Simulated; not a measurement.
# BeB2: single points about a listed cell, part 2 of 2

How do energy, forces, pressure and gap of BeB2 change under moves of single atoms, further strains and shifts, swapped elements, other functionals? Each case is one self-consistent run.

DFT PBE, scalar-relativistic, plane waves, PAW.

## 7. Substitution of an element, cell strained: Be → Mg

File input.yaml:

```yaml
crystal:
  lattice:
    - [3.19314952, 0.0, 0.0]
    - [-1.59657476, 2.7653486025, 0.0]
    - [0.0, 0.0, 3.1360858893]
  atoms:
    - { symbol: Mg, position: [0.0, 0.0, 0.0] }
    - { symbol: B, position: [0.33333333, 0.66666667, 0.5] }
    - { symbol: B, position: [0.66666667, 0.33333333, 0.5] }
basis:
  ecutwfc: 420
kpoints:
  mp_grid: { grid: [15, 15, 14] }
hamiltonian:
  xc: pbe
scf:
  occupations: { method: gaussian, width: 0.1 }
output:
  forces: true
  stress: true
  eigenvalues: true
```

On the command line:

```console
$ dft run input.yaml --threads 1 --pin off --max-ram 1331MiB --backend cpu --events-out ev --progress --plain --runs-dir out
```

The log of the run, shortened:

```text
Warning: RAYON_NUM_THREADS=1 ignored (pool sized by the plan → 1); use --threads N
[...]
Pseudopotentials: kind: paw
Pseudopotential: Mg, paw, valence charge 10, recommended cutoff 420 eV (normal), Mg.paw
Pseudopotential: B, paw, valence charge 3, recommended cutoff 420 eV (normal), B.paw
Functional definition: PBE
[...]
Crystal: 3 atoms, lattice volume = 27.692 Å³
Basis set: ecut = 420 eV, 539 PW (Γ), exchange–correlation on 48×48×48 points (8 copies of the dense FFT grid, shifted against one another)
Bands: 12, of which v1, the nominal top of the filled ones, is band 8 counted from 1 (7 counted from 0)
Symmetry: 24 space group operations
Space group: P6/mmm (ITA 191), of the structure as read, at distance tolerance 3.0e-5 Å
k-points: 216 of 3150
[...]
SCF iter   1: F=—  HF=-2235.681857 eV  |F-HF|=—  |Δ(HF+E_count)|=         —  Δρ=1.99e-3  dr2=9.95e-4  ethr=1.77e-3  ⟨swp⟩=5.0  Hψ=13742  notcnv=0
[...]
SCF iter   6: F=-2235.682430 eV  HF=-2235.682430 eV  |F-HF|=3.01e-9  |Δ(HF+E_count)|=   2.53e-9  Δρ=3.97e-6  dr2=1.83e-9  ethr=1.49e-10  ⟨swp⟩=3.0  Hψ=8611  notcnv=0
[...]
SCF converged after 6 iterations
Free energy (F): -2235.682430 eV
[...]
E sigma→0 (E₀):  -2235.681134 eV
Entropy (-TS):   -0.002592 eV (-0.864 meV/atom)
Fermi energy:    9.895208 eV
[...]
--- Forces (eV/Å), atoms counted from 1 ---
  atom   1  Mg     0.00000000     0.00000000     0.00000000
  atom   2  B     -0.00000000     0.00000000     0.00000000
  atom   3  B      0.00000000    -0.00000000     0.00000000
[...]
--- Stress (GPa, compression-positive) ---
      -10.900917      -0.000000       0.000000
       -0.000000     -10.900917       0.000000
        0.000000       0.000000      25.010582
  P = ⅓ Tr σ = 1.0696 GPa (10.696 kbar)
--- Band table (eV; the first three rows and the last of 216) ---
  k-point 0: bands = ["-65.0265", "-31.7847", "-31.7672", "-31.7672", "-2.8718", "8.5433", "9.3568", "9.3568", "14.0862", "14.6971", "14.6971", "15.8944"]
[...]
```

Wall time 4 s (1 thread of an Arm CPU, shared host); peak memory 0.33 GiB.

## 8. A distortion that keeps the symmetry

Against the listed cell: strain xx, yy, zz, yz, xz, xy = +5.3, +5.3, -3.7, +0.0, +0.0, +0.0 %.

File input.yaml:

```yaml
crystal:
  lattice:
    - [3.0849933388, 0.0, 0.0]
    - [-1.5424966693, 2.6716826019, 0.0]
    - [0.0, 0.0, 2.7709023784]
  atoms:
    - { symbol: Be, position: [0.0, 0.0, 0.0] }
    - { symbol: B, position: [0.33333333, 0.66666667, 0.5] }
    - { symbol: B, position: [0.66666667, 0.33333333, 0.5] }
basis:
  ecutwfc: 420
kpoints:
  mp_grid: { grid: [18, 18, 14] }
hamiltonian:
  xc: pbe
scf:
  occupations: { method: gaussian, width: 0.1 }
output:
  forces: true
  stress: true
  eigenvalues: true
  populations: true
```

On the command line:

```console
$ dft run input.yaml --threads 1 --pin off --max-ram 1331MiB --backend cpu --events-out ev --progress --plain --runs-dir out
```

The log of the run, shortened:

```text
Warning: RAYON_NUM_THREADS=1 ignored (pool sized by the plan → 1); use --threads N
[...]
[... 4 set-up lines as earlier in the session ...]
[...]
Crystal: 3 atoms, lattice volume = 22.838 Å³
Basis set: ecut = 420 eV, 453 PW (Γ), exchange–correlation on 48×48×40 points (8 copies of the dense FFT grid, shifted against one another)
Bands: 8, of which v1, the nominal top of the filled ones, is band 4 counted from 1 (3 counted from 0)
[... 1 set-up line as earlier in the session ...]
Space group: P6/mmm (ITA 191), of the structure as read, at distance tolerance 2.8e-5 Å
k-points: 296 of 4536
[...]
SCF iter   1: F=—  HF=-403.975492 eV  |F-HF|=—  |Δ(HF+E_count)|=         —  Δρ=2.60e-3  dr2=1.77e-3  ethr=1.77e-3  ⟨swp⟩=5.1  Hψ=17184  notcnv=0
[...]
SCF converged after 6 iterations
Free energy (F): -403.974931 eV
[...]
E sigma→0 (E₀):  -403.973988 eV
Entropy (-TS):   -0.001887 eV (-0.629 meV/atom)
Fermi energy:    9.250241 eV
[...]
--- Forces (eV/Å), atoms counted from 1 ---
  atom   1  Be     0.00000000     0.00000000     0.00000000
  atom   2  B     -0.00000000     0.00000000     0.00000000
  atom   3  B      0.00000000    -0.00000000     0.00000000
[...]
--- Stress (GPa, compression-positive) ---
      -30.869641      -0.000000       0.000000
       -0.000000     -30.869641       0.000000
        0.000000       0.000000       6.665846
  P = ⅓ Tr σ = -18.3578 GPa (-183.578 kbar)
--- Band table (eV; the first three rows and the last of 296) ---
  k-point 0: bands = ["-5.1247", "8.2339", "8.2524", "8.2524", "11.3859", "11.3859", "15.9103", "16.0499"]
[...]
--- Löwdin populations: 3 sites ---
  site symbol       q [e]
     0     Be      0.3251
     1      B      3.7474
     2      B      3.7474
  spilling = 0.022515 (of n_electrons = 8.000000)
```

Wall time 5 s (1 thread of an Arm CPU, shared host); peak memory 0.31 GiB.

Per atom:

| atom | Löwdin electrons |
| --- | --- |
| Be1 | 0.33 |
| B2 | 3.75 |
| B3 | 3.75 |

The Löwdin counts miss 0.18 of the 8 electrons, which the atomic orbitals do not span, so they are no charges.

## 9. A single atom displaced

Against the listed cell: atom 2 (B) moved by 0.15 Å.

File input.yaml:

```yaml
crystal:
  lattice:
    - [2.9296904481, 0.0, 0.0]
    - [-1.464845224, 2.5371863533, 0.0]
    - [0.0, 0.0, 2.877335]
  atoms:
    - { symbol: Be, position: [0.0, 0.0, 0.0] }
    - { symbol: B, position: [0.3584595327, 0.6976064549, 0.4566786627] }
    - { symbol: B, position: [0.66666667, 0.33333333, 0.5] }
basis:
  ecutwfc: 420
kpoints:
  mp_grid: { grid: [15, 15, 12] }
hamiltonian:
  xc: pbe
scf:
  occupations: { method: gaussian, width: 0.1 }
output:
  forces: true
  stress: true
  eigenvalues: true
```

On the command line:

```console
$ dft run input.yaml --threads 1 --pin off --max-ram 1331MiB --backend cpu --events-out ev --progress --plain --runs-dir out
```

The log of the run, shortened:

```text
Warning: RAYON_NUM_THREADS=1 ignored (pool sized by the plan → 1); use --threads N
[...]
[... 4 set-up lines as earlier in the session ...]
[...]
Crystal: 3 atoms, lattice volume = 21.388 Å³
Basis set: ecut = 420 eV, 405 PW (Γ), exchange–correlation on 40×40×40 points (8 copies of the dense FFT grid, shifted against one another)
Bands: 8, of which v1, the nominal top of the filled ones, is band 4 counted from 1 (3 counted from 0)
Symmetry: 1 space group operations
Space group: P1 (ITA 1), of the structure as read, at distance tolerance 2.8e-5 Å
k-points: 1351 of 2700 (time reversal used)
[...]
SCF iter   1: F=—  HF=-404.108626 eV  |F-HF|=—  |Δ(HF+E_count)|=         —  Δρ=3.32e-3  dr2=1.82e-3  ethr=1.77e-3  ⟨swp⟩=5.1  Hψ=81534  notcnv=0
[...]
SCF iter   6: F=-404.108289 eV  HF=-404.108289 eV  |F-HF|=2.41e-9  |Δ(HF+E_count)|=   5.75e-9  Δρ=3.61e-6  dr2=3.44e-9  ethr=5.53e-10  ⟨swp⟩=2.5  Hψ=42889  notcnv=0
[...]
SCF converged after 6 iterations
Free energy (F): -404.108289 eV
[...]
E sigma→0 (E₀):  -404.107317 eV
Entropy (-TS):   -0.001945 eV (-0.648 meV/atom)
Fermi energy:    9.544112 eV
[...]
--- Forces (eV/Å), atoms counted from 1 ---
  atom   1  Be     0.04919120     0.10131644    -0.07569434
  atom   2  B     -0.32672825    -1.42189927     0.99430568
  atom   3  B      0.27753107     1.32056451    -0.91863738
[...]
--- Stress (GPa, compression-positive) ---
       -5.791476      -1.388559      -0.220848
       -1.388558       6.971401       0.097555
       -0.220848       0.097555       1.754327
  P = ⅓ Tr σ = 0.9781 GPa (9.781 kbar)
--- Band table (eV; the first three rows and the last of 1351) ---
  k-point 0: bands = ["-4.9446", "7.3114", "8.8560", "10.0419", "12.7106", "13.6984", "14.6222", "18.8905"]
[...]
```

It took 27 s on 1 thread of an Arm CPU, shared host; peak memory 0.63 GiB.

## 10. Functional and cell changed: LDA

The change: strain xx, yy, zz, yz, xz, xy = +0.3, +0.3, +0.3, +0.0, +0.0, +0.0 %.

File input.yaml:

```yaml
crystal:
  lattice:
    - [2.9374834247, 0.0, 0.0]
    - [-1.4687417123, 2.543935269, 0.0]
    - [0.0, 0.0, 2.8849887111]
  atoms:
    - { symbol: Be, position: [0.0, 0.0, 0.0] }
    - { symbol: B, position: [0.33333333, 0.66666667, 0.5] }
    - { symbol: B, position: [0.66666667, 0.33333333, 0.5] }
basis:
  ecutwfc: 420
kpoints:
  mp_grid: { grid: [18, 18, 14] }
hamiltonian:
  xc: lda
scf:
  occupations: { method: gaussian, width: 0.1 }
output:
  forces: true
  stress: true
  eigenvalues: true
  populations: true
```

On the command line:

```console
$ dft run input.yaml --threads 1 --pin off --max-ram 1331MiB --backend cpu --events-out ev --progress --plain --runs-dir out
```

The log of the run, shortened:

```text
Warning: RAYON_NUM_THREADS=1 ignored (pool sized by the plan → 1); use --threads N
[...]
[... 3 set-up lines as earlier in the session ...]
Functional definition: SPW92
[...]
Crystal: 3 atoms, lattice volume = 21.559 Å³
Basis set: ecut = 420 eV, 405 PW (Γ)
Bands: 8, of which v1, the nominal top of the filled ones, is band 4 counted from 1 (3 counted from 0)
[... 2 set-up lines as earlier in the session ...]
k-points: 296 of 4536
[...]
SCF iter   1: F=—  HF=-387.393592 eV  |F-HF|=—  |Δ(HF+E_count)|=         —  Δρ=4.77e-3  dr2=3.62e-3  ethr=1.77e-3  ⟨swp⟩=5.1  Hψ=17729  notcnv=0
[...]
SCF iter   6: F=-387.392231 eV  HF=-387.392231 eV  |F-HF|=2.62e-10  |Δ(HF+E_count)|=   5.19e-8  Δρ=1.03e-6  dr2=3.75e-10  ethr=1.25e-9  ⟨swp⟩=4.6  Hψ=7837  notcnv=0
[...]
SCF converged after 6 iterations
Free energy (F): -387.392231 eV
[...]
E sigma→0 (E₀):  -387.391013 eV
Entropy (-TS):   -0.002435 eV (-0.812 meV/atom)
Fermi energy:    9.220921 eV
[...]
--- Forces (eV/Å), atoms counted from 1 ---
  atom   1  Be     0.00000000     0.00000000    -0.00000000
  atom   2  B     -0.00000000     0.00000000     0.00000000
  atom   3  B      0.00000000     0.00000000    -0.00000000
[...]
--- Stress (GPa, compression-positive) ---
      -10.134257      -0.000000       0.000000
       -0.000000     -10.134257       0.000000
        0.000000       0.000000      -6.705153
  P = ⅓ Tr σ = -8.9912 GPa (-89.912 kbar)
--- Band table (eV; the first three rows and the last of 296) ---
  k-point 0: bands = ["-5.0123", "6.9712", "9.1186", "9.1186", "12.8809", "12.8809", "14.7336", "18.7024"]
[...]
--- Löwdin populations: 3 sites ---
  site symbol       q [e]
     0     Be      0.3110
     1      B      3.7563
     2      B      3.7563
  spilling = 0.022045 (of n_electrons = 8.000000)
```

It took 4.7 s on 1 thread of an Arm CPU, shared host; peak memory 0.31 GiB.

Site by site:

| atom | Löwdin electrons |
| --- | --- |
| Be1 | 0.31 |
| B2 | 3.76 |
| B3 | 3.76 |

The Löwdin counts miss 0.18 of the 8 electrons, which the atomic orbitals do not span, so they are no charges.

## 11. Summary of results

The summary covers parts 1 to 2.

| step | case | energy (meV/atom) | pressure (GPa) | largest force (eV/Å) | gap on the mesh (eV) |
| --- | --- | --- | --- | --- | --- |
| 3 | substitution of an element, cell strained: Be → Ca | n/a | -4.5 | 0.00 | 0.00 |
| 4 | a change within the space group | +0.0 | -21.5 | 0.00 | 0.00 |
| 5 | a distortion of lower symmetry | -55.8* | 11.1 | 0.13 | 0.00 |
| 7 | substitution of an element, cell strained: Be → Mg | n/a | 1.1 | 0.00 | 0.00 |
| 8 | a distortion that keeps the symmetry | -2.3 | -18.4 | 0.00 | 0.00 |
| 9 | a single atom displaced | -46.7* | 1.0 | 1.77 | 0.00 |
| 10 | functional and cell changed: LDA | n/a | -9.0 | 0.00 | 0.00 |

Energies are counted from step 4, with the smearing taken to zero; a star marks another k mesh, which can shift energies by itself, so starred rows don't rank against the others. Other atoms or functionals have another zero of energy (n/a). A gap of 0.00 means none on the mesh at this level.

Among the distorted cells of the listed formula and level the largest force, 1.77 eV/Å, acts on B2 in step 9. The pressure is 11.1 GPa in the smallest cell and -21.5 GPa in the largest; between them shape and moved atoms count too. The distorted cells of the listed formula and level show no gap on the mesh.
